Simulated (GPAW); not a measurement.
AlSn: relaxation of cell and atoms with PBEsol+D3

The system is AlSn.

```
Sn Al
1.0
     4.19811    0.00000    0.00000
    -2.09905    3.63567    0.00000
     0.00000    0.00000    3.30685
Sn Al
1 1
Direct
  0.33333 0.66667 0.50000
  0.00000 0.00000 0.00000
```

The cell comes from a database or a generator and needn't be the stable form of this composition.

```yaml
Program: GPAW 26.7.0
Task: relaxation of cell and atoms
Functional: PBEsol
Dispersion: D3
Potentials_or_basis: PAW data sets generated in the run's folder for this functional
Cutoff: 600 eV
Basis: pw
k_mesh: 6 × 6 × 7
Occupations: fermi-dirac, width 0.05 eV
Spin: no spin polarisation
Maxiter: 150
Optimizer: BFGS
Fmax: 0.02 eV/Å
Max_steps: 60
Convergence: density=1e-05 forces=0.0001
```

| Quantity | Value |
| --- | --- |
| Relaxed volume | 23.75 Å³/atom |
| Relaxed cell | a = 4.156 Å, b = 4.156 Å, c = 3.177 Å, α = 90.00°, β = 90.00°, γ = 120.00° |
| Space group after relaxing (to 0.05 Å) | P-6m2 (No. 187) |
| Energy gained by relaxing | 25.6 meV/atom |
| Ionic steps | 5 |
| Pressure after relaxing | 0.0 GPa |
| Band gap on the k mesh | none (metal or under the smearing width) |
| Dispersion energy per atom | -0.145 eV |

Stress tensor (GPa, compression positive):
```
 0.09  0.00  0.00
 0.00  0.09  0.00
 0.00  0.00 -0.05
```

The path:
| step | energy change (eV) | largest force (eV/Å) | pressure (GPa) | volume (Å³) |
| --- | --- | --- | --- | --- |
| 1 | 0.0000 | 0.0000 | -3.40 | 50.47 |
| 2 | -0.0163 | 0.0000 | -2.83 | 49.90 |
| 3 | -0.0507 | 0.0000 | 0.42 | 47.25 |
| 4 | -0.0512 | 0.0000 | -0.01 | 47.54 |
| 5 | -0.0512 | 0.0000 | 0.04 | 47.51 |

Final structure:
```
CELL_PARAMETERS angstrom
4.15558 0.00000 0.00000
-2.07779 3.59884 0.00000
0.00000 0.00000 3.17652
ATOMIC_POSITIONS crystal
Sn 0.33333 0.66667 0.50000
Al 0.00000 0.00000 0.00000
```

Levels at points of the mesh, in eV from the Fermi level:
```
           k point  band 4  band 5  band 6  band 7  band 8  band 9  band 10  band 11  band 12  band 13
(0.00, 0.00, 0.00)  -21.15  -21.15  -10.87   -0.46   -0.46    0.73     3.00     3.00     3.27     5.47
(0.50, 0.50, 0.00)  -21.15  -21.15   -8.98   -6.67   -2.11    0.43     5.15     7.26     7.78     8.86
```

Run time: 78 s on 1 thread of Intel(R) Xeon(R) Platinum 8259CL CPU @ 2.50GHz (Skylake/Cascade Lake), on a shared host, peak memory 0.25 GiB.

Caveat: the real-space grid changes only in steps as the cell moves; pairwise dispersion overbinds metals, which lowers pressure and volume.
